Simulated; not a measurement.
**BGeHF (quartet): correlated methods under varied settings at a displaced geometry (v2)**

Aim: run BGeHF (quartet) at one geometry under a spread of methods and options, and see what each costs and gives.

Program: an electronic-structure code, Gaussian basis. Level of theory: the settings change from run to run. These are calculated values, not measurements.

19 further runs of the same task are left out: 7 that didn't finish, 12 set aside as unsound or not needed. Runs told in other sessions of the task aren't counted.

### Step 1. What is computed

The geometry is a PBE0/def2-TZVP stationary point (not a proven minimum) with its atoms shifted at random (size 0.100 Å). No spin-orbit coupling is included. The filled d shell of Ge may be among the frozen orbitals whatever the setting's name suggests.

4 atoms, charge 0, spin multiplicity 4.

Atoms are counted from 1 here; the program's logs count them from 0.

Bond lengths: F1–B2 1.320 Å, B2–Ge3 2.065 Å, Ge3–H4 1.496 Å. Angles: F1–B2–Ge3 116.6°, B2–Ge3–H4 125.2°.

### Step 2. CASSCF(3,4)/STO-3G

in.yaml reads:

```yaml
crystal:
  periodic: [false, false, false]
  atoms:
    - {symbol: F, position_ang: [0.079244, -0.173186, 2.181615]}
    - {symbol: B, position_ang: [-0.085630, 0.690823, 1.197696]}
    - {symbol: Ge, position_ang: [-0.009010, -0.067944, -0.721492]}
    - {symbol: H, position_ang: [0.074099, 0.751281, -1.970686]}
basis:
  gaussian: {orbitals: STO-3G}
magnetization: {spin_polarized: false, initial_magnetization: 3}
correlation: {active_space: {window: {electrons: 3, orbitals: 4}}}
scf: {lower_state_search: off}
```

Command:

```bash
dft run in.yaml --threads 1 --pin off --events-out ev --progress --plain --max-ram 2393MiB
```

Output:

```text
Functional definition: HF
  name "HF"
  cite "Fock, Z. Phys. 61, 126 (1930) doi:10.1007/BF01340294"
  parent pbe
  exchange = exact_x
  correlation = 0
these checks for a lower state are left out or cut short: stability, starts, cluster_reference, orbital_swaps, neighbouring_geometries, increment
327 factors; integrals over basis functions are off by at most 3.2e-5 eV
mean field evaluation 1: about -59172.8417 eV, gradient 1.6e1 eV
mean field evaluation 2: about -59172.8920 eV, gradient 1.6e1 eV
mean field evaluation 4: about -59174.8587 eV, gradient 2.2e0 eV
mean field evaluation 8: about -59174.9051 eV, gradient 3.2e-2 eV
mean field -59174.90509142 eV, -2174.6376519183 hartree, gradient 2.9e-6 eV, S^2 3.750000; 0 other end points of the search recorded, 0 dependent functions left out
reference -59174.90509142 eV, -2174.6376519183 hartree; 25, 22 occupied and 4, 7 virtual orbitals, 327 factors
state -59174.90509142 eV, -2174.6376519183 hartree
Total energy: -59174.90509142 eV, -2174.6376519183 hartree
Checks for a lower state left out: stability, starts, cluster_reference, orbital_swaps, neighbouring_geometries, increment
```

It took 0.24 s on 1 thread of Intel Xeon Platinum 8259CL at 2.50GHz, shared host.

From the report: 4 determinants; active occupations 1.00, 1.00, 1.00, 0.00. With so small a space the active step adds no correlation: the energy is the mean field's.

### Step 3. CCSD(T) on ROHF/cc-pVDZ

in.yaml: that of step 2 with these lines changed.

```diff
@@ -8,5 +8,7 @@
 basis:
-  gaussian: {orbitals: STO-3G}
+  gaussian: {orbitals: cc-pVDZ}
 magnetization: {spin_polarized: false, initial_magnetization: 3}
-correlation: {active_space: {window: {electrons: 3, orbitals: 4}}}
-scf: {lower_state_search: off}
+hamiltonian: {pseudopotentials: {relativity: scalar}}
+correlation: {method: ccsd_t, electrons: outside_noble_gas, diis_vectors: 12}
+accuracy: high
+output: {forces: true}
```

Launched as before.

Output:

```text
Functional definition: HF
  name "HF"
  cite "Fock, Z. Phys. 61, 126 (1930) doi:10.1007/BF01340294"
  parent pbe
  exchange = exact_x
  correlation = 0
1246 factors; integrals over basis functions are off by at most 4.4e-9 eV
mean field evaluation 1: about -60330.0450 eV, gradient 2.2e1 eV
mean field evaluation 2: about -60330.0992 eV, gradient 2.2e1 eV
mean field evaluation 4: about -60332.1859 eV, gradient 2.7e0 eV
mean field evaluation 8: about -60332.2962 eV, gradient 3.1e-1 eV
mean field evaluation 16: about -60332.2974 eV, gradient 3.4e-8 eV
mean field evaluation 32: about -60329.8294 eV, gradient 2.5e-1 eV
mean field -60332.29743732 eV, -2217.1710361215 hartree, gradient 3.4e-8 eV, S^2 3.750000; 1 other end points of the search recorded, 0 dependent functions left out
mean field evaluation 64: about -60332.3840 eV, gradient 2.5e-1 eV
determinant -60332.29743732 eV, -2217.1710361215 hartree, with singles and doubles -60341.29968552 eV, -2217.5018626408 hartree
determinant -60329.83167596 eV, -2217.0804210630 hartree, with singles and doubles -60339.07865040 eV, -2217.4202411058 hartree
16 core orbitals not correlated: weight in the atoms' cores, before any rotation towards them, 0.967 or more for the frozen orbitals, at most 0.046 for the correlated occupied ones
reference -60332.29743732 eV, -2217.1710361215 hartree; 9, 6 occupied and 35, 38 virtual orbitals, 1246 factors
second order -8.26554017 eV of doubles, -0.04771448 eV of singles
cycle   1  -9.00278168 eV  change   -5.3e-4 eV  update   1.3e-3
cycle   2  -9.00249989 eV  change    2.8e-4 eV  update   8.8e-4
cycle   3  -9.00250927 eV  change   -9.4e-6 eV  update   5.3e-4
cycle   4  -9.00265374 eV  change   -1.4e-4 eV  update   1.6e-4
cycle   5  -9.00290610 eV  change   -2.5e-4 eV  update   5.6e-5
cycle   6  -9.00296470 eV  change   -5.9e-5 eV  update   2.7e-5
cycle   7  -9.00295102 eV  change    1.4e-5 eV  update   1.6e-5
cycle   8  -9.00293453 eV  change    1.6e-5 eV  update   9.6e-6
cycle   9  -9.00293642 eV  change   -1.9e-6 eV  update   5.0e-6
cycle  10  -9.00293948 eV  change   -3.1e-6 eV  update   2.1e-6
cycle  11  -9.00293959 eV  change   -1.1e-7 eV  update   1.2e-6
cycle  12  -9.00293911 eV  change    4.8e-7 eV  update   5.4e-7
cycle  13  -9.00293911 eV  change   -6.0e-9 eV  update   2.5e-7
cycle  14  -9.00293927 eV  change   -1.5e-7 eV  update   1.2e-7
cycle  15  -9.00293930 eV  change   -2.9e-8 eV  update   6.3e-8
cycle  16  -9.00293930 eV  change   -3.4e-9 eV  update   3.7e-8
cycle  17  -9.00293928 eV  change    2.6e-8 eV  update   2.5e-8
cycle  18  -9.00293883 eV  change    4.5e-7 eV  update   9.6e-8
cycle  19  -9.00293884 eV  change   -1.5e-8 eV  update   2.9e-8
cycle  20  -9.00293883 eV  change    1.4e-8 eV  update   1.2e-8
cycle  21  -9.00293883 eV  change   -1.7e-9 eV  update   5.6e-9
cycle  22  -9.00293883 eV  change  -1.3e-10 eV  update   2.6e-9
cycle  23  -9.00293883 eV  change   5.5e-11 eV  update   1.2e-9
perturbative correction -0.22509108 eV, -0.0082719446 hartree
the calculation of the forces begins
Total energy: -60341.52546723 eV, -2217.5101599657 hartree
Relativity: scalar
Atom 0 at     0.079244    -0.173186     2.181615 Å, force     0.014911    -0.459950     0.630350 eV/Å
Atom 1 at    -0.085630     0.690823     1.197696 Å, force    -0.021289     0.482971    -0.473952 eV/Å
Atom 2 at    -0.009010    -0.067944    -0.721492 Å, force     0.032487    -0.486099     0.528257 eV/Å
Atom 3 at     0.074099     0.751281    -1.970686 Å, force    -0.026109     0.463078    -0.684655 eV/Å
Dipole moment:    -0.008744    -0.014259    -0.189096 e Å
```

It took 26 s on 1 thread of Intel Xeon Platinum 8259CL at 2.50GHz, shared host; peak memory 0.37 GiB.

From the report: correlation -9.2280 eV; T1 0.024; largest double amplitude 0.04.

### Step 4. CCSD(T) on ROHF/cc-pVDZ

in.yaml: that of step 3 with these lines changed.

```diff
@@ -10,5 +10,4 @@
 magnetization: {spin_polarized: false, initial_magnetization: 3}
-hamiltonian: {pseudopotentials: {relativity: scalar}}
-correlation: {method: ccsd_t, electrons: outside_noble_gas, diis_vectors: 12}
-accuracy: high
+correlation: {method: ccsd_t, electrons: outside_noble_gas}
+scf: {omitted_lower_state_checks: [cluster_reference]}
 output: {forces: true}
```

The command is unchanged.

Output:

```text
Functional definition: HF
  name "HF"
  cite "Fock, Z. Phys. 61, 126 (1930) doi:10.1007/BF01340294"
  parent pbe
  exchange = exact_x
  correlation = 0
these checks for a lower state are left out or cut short: cluster_reference
631 factors; integrals over basis functions are off by at most 1.0e-3 eV
mean field evaluation 1: about -59861.9521 eV, gradient 2.2e1 eV
mean field evaluation 2: about -59861.9884 eV, gradient 2.2e1 eV
mean field evaluation 4: about -59864.0829 eV, gradient 2.7e0 eV
mean field evaluation 8: about -59864.1886 eV, gradient 3.1e-1 eV
mean field -59864.18988182 eV, -2199.9684007517 hartree, gradient 3.6e-6 eV, S^2 3.750000; 0 other end points of the search recorded, 0 dependent functions left out
16 core orbitals not correlated: weight in the atoms' cores, before any rotation towards them, 0.994 or more for the frozen orbitals, at most 0.009 for the correlated occupied ones
reference -59864.18988182 eV, -2199.9684007517 hartree; 9, 6 occupied and 35, 38 virtual orbitals, 631 factors
second order -8.25578418 eV of doubles, -0.04786621 eV of singles
cycle   1  -8.62241214 eV  change   -3.2e-1 eV  update   8.9e-2
cycle   2  -8.89926611 eV  change   -2.8e-1 eV  update   3.2e-2
cycle   3  -8.99411320 eV  change   -9.5e-2 eV  update   2.1e-2
cycle   4  -8.99334231 eV  change    7.7e-4 eV  update   7.4e-3
cycle   5  -8.99291845 eV  change    4.2e-4 eV  update   3.0e-3
cycle   6  -8.99371488 eV  change   -8.0e-4 eV  update   1.3e-3
cycle   7  -8.99355108 eV  change    1.6e-4 eV  update   5.5e-4
cycle   8  -8.99356182 eV  change   -1.1e-5 eV  update   2.3e-4
cycle   9  -8.99364562 eV  change   -8.4e-5 eV  update   9.5e-5
cycle  10  -8.99359443 eV  change    5.1e-5 eV  update   4.4e-5
cycle  11  -8.99359595 eV  change   -1.5e-6 eV  update   2.4e-5
cycle  12  -8.99359973 eV  change   -3.8e-6 eV  update   1.4e-5
cycle  13  -8.99360191 eV  change   -2.2e-6 eV  update   7.9e-6
cycle  14  -8.99360325 eV  change   -1.3e-6 eV  update   4.5e-6
cycle  15  -8.99360226 eV  change    9.9e-7 eV  update   2.3e-6
cycle  16  -8.99360100 eV  change    1.3e-6 eV  update   1.1e-6
perturbative correction -0.22356170 eV, -0.0082157409 hartree
the calculation of the forces begins
mean field evaluation 16: about -59864.1899 eV, gradient 3.6e-6 eV
Total energy: -59873.40704452 eV, -2200.3071252332 hartree
Atom 0 at     0.079244    -0.173186     2.181615 Å, force     0.010753    -0.437532     0.612346 eV/Å
Atom 1 at    -0.085630     0.690823     1.197696 Å, force    -0.019752     0.492820    -0.374468 eV/Å
Atom 2 at    -0.009010    -0.067944    -0.721492 Å, force     0.029827    -0.574994     0.525064 eV/Å
Atom 3 at     0.074099     0.751281    -1.970686 Å, force    -0.020828     0.519706    -0.762942 eV/Å
Dipole moment:    -0.009020    -0.018508    -0.196163 e Å
Checks for a lower state left out: cluster_reference
```

Wall time 10 s (1 thread of Intel Xeon Platinum 8259CL at 2.50GHz, shared host).

From the report: correlation -9.2172 eV; T1 0.024; largest double amplitude 0.04.

### Step 5. CCSD on ROHF/cc-pVDZ

in.yaml: that of step 4 with these lines changed.

```diff
@@ -10,4 +10,2 @@
 magnetization: {spin_polarized: false, initial_magnetization: 3}
-correlation: {method: ccsd_t, electrons: outside_noble_gas}
-scf: {omitted_lower_state_checks: [cluster_reference]}
-output: {forces: true}
+correlation: {method: ccsd, electrons: outside_noble_gas}
```

The command is unchanged.

Output:

```text
Functional definition: HF
  name "HF"
  cite "Fock, Z. Phys. 61, 126 (1930) doi:10.1007/BF01340294"
  parent pbe
  exchange = exact_x
  correlation = 0
631 factors; integrals over basis functions are off by at most 1.0e-3 eV
mean field evaluation 1: about -59861.9521 eV, gradient 2.2e1 eV
mean field evaluation 2: about -59861.9884 eV, gradient 2.2e1 eV
mean field evaluation 4: about -59864.0829 eV, gradient 2.7e0 eV
mean field evaluation 8: about -59864.1886 eV, gradient 3.1e-1 eV
mean field evaluation 16: about -59863.5657 eV, gradient 1.5e1 eV
mean field evaluation 32: about -59861.7361 eV, gradient 4.7e-2 eV
mean field -59864.18988182 eV, -2199.9684007517 hartree, gradient 3.6e-6 eV, S^2 3.750000; 1 other end points of the search recorded, 0 dependent functions left out
mean field evaluation 64: about -59864.2787 eV, gradient 4.0e-4 eV
determinant -59864.18988182 eV, -2199.9684007517 hartree, with singles and doubles -59873.18280027 eV, -2200.2988844092 hartree
determinant -59861.73610461 eV, -2199.8782261023 hartree, with singles and doubles -59870.97111394 eV, -2200.2176064354 hartree
16 core orbitals not correlated: weight in the atoms' cores, before any rotation towards them, 0.994 or more for the frozen orbitals, at most 0.009 for the correlated occupied ones
reference -59864.18988182 eV, -2199.9684007517 hartree; 9, 6 occupied and 35, 38 virtual orbitals, 631 factors
second order -8.25578418 eV of doubles, -0.04786621 eV of singles
cycle   1  -8.99344762 eV  change   -5.3e-4 eV  update   1.3e-3
cycle   2  -8.99316943 eV  change    2.8e-4 eV  update   8.7e-4
cycle   3  -8.99317830 eV  change   -8.9e-6 eV  update   5.3e-4
cycle   4  -8.99332204 eV  change   -1.4e-4 eV  update   1.5e-4
cycle   5  -8.99356911 eV  change   -2.5e-4 eV  update   5.5e-5
cycle   6  -8.99362597 eV  change   -5.7e-5 eV  update   2.6e-5
cycle   7  -8.99361272 eV  change    1.3e-5 eV  update   1.5e-5
cycle   8  -8.99359689 eV  change    1.6e-5 eV  update   9.2e-6
Total energy: -59873.18347871 eV, -2200.2989093412 hartree
```

Wall time 4.5 s (1 thread of Intel Xeon Platinum 8259CL at 2.50GHz, shared host).

From the report: correlation -8.9936 eV; T1 0.024; largest double amplitude 0.04.

### Step 6. CCSD(T) on ROHF/cc-pVDZ

in.yaml: that of step 5 with these lines changed.

```diff
@@ -10,2 +10,5 @@
 magnetization: {spin_polarized: false, initial_magnetization: 3}
-correlation: {method: ccsd, electrons: outside_noble_gas}
+correlation: {method: ccsd_t, electrons: outside_noble_gas, diis_vectors: 12}
+accuracy: high
+scf: {lower_state_search: light}
+output: {forces: true}
```

Same command.

Output:

```text
Functional definition: HF
  name "HF"
  cite "Fock, Z. Phys. 61, 126 (1930) doi:10.1007/BF01340294"
  parent pbe
  exchange = exact_x
  correlation = 0
1244 factors; integrals over basis functions are off by at most 4.4e-9 eV
mean field evaluation 1: about -59861.9361 eV, gradient 2.2e1 eV
mean field evaluation 2: about -59861.9904 eV, gradient 2.2e1 eV
mean field evaluation 4: about -59864.0806 eV, gradient 2.7e0 eV
mean field evaluation 8: about -59864.1888 eV, gradient 3.1e-1 eV
mean field evaluation 16: about -59864.1900 eV, gradient 3.6e-8 eV
mean field evaluation 32: about -59861.7343 eV, gradient 2.5e-1 eV
mean field -59864.19001049 eV, -2199.9684054802 hartree, gradient 3.6e-8 eV, S^2 3.750000; 1 other end points of the search recorded, 0 dependent functions left out
mean field evaluation 64: about -59864.2788 eV, gradient 3.3e-3 eV
determinant -59864.19001049 eV, -2199.9684054802 hartree, with singles and doubles -59873.18293982 eV, -2200.2988895372 hartree
determinant -59861.73626173 eV, -2199.8782318764 hartree, with singles and doubles -59870.97128036 eV, -2200.2176125513 hartree
16 core orbitals not correlated: weight in the atoms' cores, before any rotation towards them, 0.994 or more for the frozen orbitals, at most 0.009 for the correlated occupied ones
reference -59864.19001049 eV, -2199.9684054802 hartree; 9, 6 occupied and 35, 38 virtual orbitals, 1244 factors
second order -8.25581571 eV of doubles, -0.04786585 eV of singles
cycle   1  -8.99345859 eV  change   -5.3e-4 eV  update   1.3e-3
cycle   2  -8.99318010 eV  change    2.8e-4 eV  update   8.7e-4
cycle   3  -8.99318907 eV  change   -9.0e-6 eV  update   5.3e-4
cycle   4  -8.99333291 eV  change   -1.4e-4 eV  update   1.5e-4
cycle   5  -8.99357987 eV  change   -2.5e-4 eV  update   5.5e-5
cycle   6  -8.99363669 eV  change   -5.7e-5 eV  update   2.6e-5
cycle   7  -8.99362366 eV  change    1.3e-5 eV  update   1.5e-5
cycle   8  -8.99360758 eV  change    1.6e-5 eV  update   9.2e-6
cycle   9  -8.99360900 eV  change   -1.4e-6 eV  update   4.8e-6
cycle  10  -8.99361206 eV  change   -3.1e-6 eV  update   2.1e-6
cycle  11  -8.99361210 eV  change   -4.3e-8 eV  update   1.2e-6
cycle  12  -8.99361183 eV  change    2.7e-7 eV  update   5.4e-7
cycle  13  -8.99361177 eV  change    6.1e-8 eV  update   2.5e-7
cycle  14  -8.99361189 eV  change   -1.1e-7 eV  update   1.2e-7
cycle  15  -8.99361191 eV  change   -2.7e-8 eV  update   6.1e-8
cycle  16  -8.99361192 eV  change   -1.2e-8 eV  update   3.7e-8
cycle  17  -8.99361214 eV  change   -2.2e-7 eV  update   9.7e-8
cycle  18  -8.99361216 eV  change   -2.4e-8 eV  update   3.0e-8
cycle  19  -8.99361217 eV  change   -2.7e-9 eV  update   1.1e-8
cycle  20  -8.99361217 eV  change   3.2e-10 eV  update   5.6e-9
cycle  21  -8.99361216 eV  change    2.4e-9 eV  update   2.6e-9
cycle  22  -8.99361216 eV  change  -1.2e-10 eV  update   1.1e-9
perturbative correction -0.22356218 eV, -0.0082157585 hartree
the calculation of the forces begins
Total energy: -59873.40718483 eV, -2200.3071303896 hartree
Atom 0 at     0.079244    -0.173186     2.181615 Å, force     0.010756    -0.437558     0.612258 eV/Å
Atom 1 at    -0.085630     0.690823     1.197696 Å, force    -0.019759     0.492861    -0.374484 eV/Å
Atom 2 at    -0.009010    -0.067944    -0.721492 Å, force     0.029836    -0.574965     0.525095 eV/Å
Atom 3 at     0.074099     0.751281    -1.970686 Å, force    -0.020832     0.519662    -0.762868 eV/Å
Dipole moment:    -0.009020    -0.018510    -0.196171 e Å
```

Wall time 25 s (1 thread of Intel Xeon Platinum 8259CL at 2.50GHz, shared host); peak memory 0.36 GiB.

From the report: correlation -9.2172 eV; T1 0.024; largest double amplitude 0.04.

### Step 7. All runs side by side

Where basis and cores are those of an earlier UCCSDT(Q)/cc-pVDZ run (-59873.4690 eV), and the records show the same count of frozen orbitals and kind of state, the miss against it is given; a blank cell means that this couldn't be shown.

| level | correlated | functions | energy (eV) | from UCCSDT(Q) (meV) | time |
| --- | --- | --- | --- | --- | --- |
| CASSCF(3,4)/STO-3G |  | 29 | -59174.9051 |  | 0.24 s |
| CCSD(T) on ROHF/cc-pVDZ (relativity set) | outside noble gas | 60 | -60341.5255 |  | 26 s |
| CCSD(T) on ROHF/cc-pVDZ | outside noble gas | 60 | -59873.4070 | 61.9 | 10 s |
| CCSD on ROHF/cc-pVDZ | outside noble gas | 60 | -59873.1835 | 285.5 | 4.5 s |
| CCSD(T) on ROHF/cc-pVDZ | outside noble gas | 60 | -59873.4072 | 61.8 | 25 s |

### Step 8. Outcome

```
quantity                                           value
    runs                                               5
quickest                      CASSCF(3,4)/STO-3G, 0.24 s
 slowest  CCSD(T) on ROHF/cc-pVDZ (relativity set), 26 s
```

Total energies in different bases, with other cores or another treatment of relativity can't be set against each other. «valence» and «outside noble gas» are the program's key words; the logs give how many orbitals each freezes, and for Ga to Kr the 3d shell needn't follow the word's plain sense. CCSD(T) on ROHF/cc-pVDZ (relativity set) took 106 times as long as CASSCF(3,4)/STO-3G; the jobs differ in more than the method. Among the correlated runs with a miss given, it spans +62 to +285 meV.
